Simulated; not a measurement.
**ZnSe (F-43m): single point from an input typed as a dict**

Wanted for ZnSe (F-43m): a single point from an input typed as a dict.

Computed with an electronic-structure code through its Python package. Level of theory: DFT PBE, plane waves, PAW.

### Step 1. Starting point

The structure is cubic, space group F-43m (No. 216). The conventional cell has a = 5.668 Å, b = 5.668 Å, c = 5.668 Å, α = 90.00°, β = 90.00°, γ = 90.00°. Zn (site symmetry -43m) is surrounded by 4 Se at 2.45 Å. Se (site symmetry -43m) is surrounded by 4 Zn at 2.45 Å.

The script holds or builds the structure itself.

### Step 2. The code

The input, znse_deck.py:

```python
"""ZnSe from an input typed as a mapping."""

import json

import dft as az

inputs = {
    "crystal": {
        "lattice": [[0.0, 2.8338, 2.8338], [2.8338, 0.0, 2.8338], [2.8338, 2.8338, 0.0]],
        "atoms": [
            {"symbol": "Zn", "position": [0.0, 0.0, 0.0]},
            {"symbol": "Se", "position": [0.25, 0.25, 0.25]},
        ],
    },
    "kpoints": {"mp_grid": {"grid": [5, 5, 5]}},
    "hamiltonian": {"xc": "pbe"},
    "scf": {"occupations": {"method": "fixed"}},
    "basis": {"ecutwfc": 470},
    "output": {"forces": True},
}

outcome = az.Session.from_dict(inputs).plan().execute()
report = outcome.report

print("%-22s %14.5f eV" % ("F = E - TS", report["free_energy_ev"]))
print("%-22s %14.5f eV" % ("E", report["internal_energy_ev"]))
print("%-22s %14.5f eV" % ("Harris-Foulkes", report["harris_foulkes_ev"]))
print("%-22s %14.5f eV" % ("Fermi level", report["fermi_energy_ev"]))

# forces in eV per angstrom
print("forces (eV/A)")
for site, force in zip(outcome.lattice.sites, report["forces_ev_ang"]):
    print(f"  {site.symbol:2s} {force[0]:9.4f} {force[1]:9.4f} {force[2]:9.4f}")

used = report["setup"]
print("cutoffs (eV):", used["ecut_ev"], used["ecutrho_ev"], " FFT grid:", used["fft_dense"])
print("cell volume {:.3f} A^3, {} symmetry operations".format(used["cell_volume_ang3"], used["n_sym_ops"]))

keep = ["free_energy_ev", "energy_sigma0_ev", "fermi_energy_ev", "n_iterations", "converged", "magnetization_mub", "n_kpoints"]
with open("znse.json", "w") as handle:
    json.dump({key: report[key] for key in keep}, handle, indent=1)
```

### Step 3. The calls as engine input

The engine receives this input:

```yaml
crystal:
  lattice:
    - [0.0, 2.8338, 2.8338]
    - [2.8338, 0.0, 2.8338]
    - [2.8338, 2.8338, 0.0]
  atoms:
    - { symbol: Zn, position: [0.0, 0.0, 0.0] }
    - { symbol: Se, position: [0.25, 0.25, 0.25] }
kpoints:
  mp_grid:
    grid: [5, 5, 5]
hamiltonian:
  xc: pbe
scf:
  occupations:
    method: fixed
basis:
  ecutwfc: 470
output:
  forces: true
```

### Step 4. The run

The run is started by

```bash
$ python znse_deck.py
```

Q: Predict the main results. Wanted: free energy; gap on the mesh; largest force.

As calculated:

| quantity | value |
| --- | --- |
| free energy | -8789.5102 eV (-4394.7551 eV/atom) |
| gap on the mesh | 1.28 eV |
| largest force | 0.000 eV/Å |

On the mesh the gap is 1.28 eV; the true edges may lie between its points. Against the measured gap of ZnSe, 2.695 eV (an exciton energy, a little under the gap; 300 K; “Alloy Disordering Effects on the Thermal Conductivity and Energy Gap Temperature Dependence of Cd1−xZnxSe Ternary Crystals Grown by the Bridgman Method”, 2023, pmc:10253836), the calculated 1.28 eV is off by -52.3 %. So large a miss can be the level of theory's own, or it may mean another phase, state or a wrong row. Semilocal functionals underestimate gaps, which is the main cause of such a shortfall; excitons and temperature, left out, lower measured gaps and so can't explain it. All forces vanish by symmetry. Caveats:
- With fixed filling the reported Fermi level is the top filled level among the k-points of the SCF.
- An absolute Fermi energy rests on an arbitrary zero of the periodic potential and has no direct meaning.

**Sources of the measured values.**

From “Alloy Disordering Effects on the Thermal Conductivity and Energy Gap Temperature Dependence of Cd1−xZnxSe Ternary Crystals Grown by the Bridgman Method”, 2023, pmc:10253836, for a bulk crystal of ZnSe at 300 K: band gap 2.695 ± 0.003 eV (an exciton energy, a little under the gap).

Time and hardware: of two timed runs behind this (inputs of 2 atoms), the shorter needed 1.1 s of wall time and the longer 1.3 s, on one thread of Arm Neoverse V1. The hosts were shared with other jobs. The program was a development build.
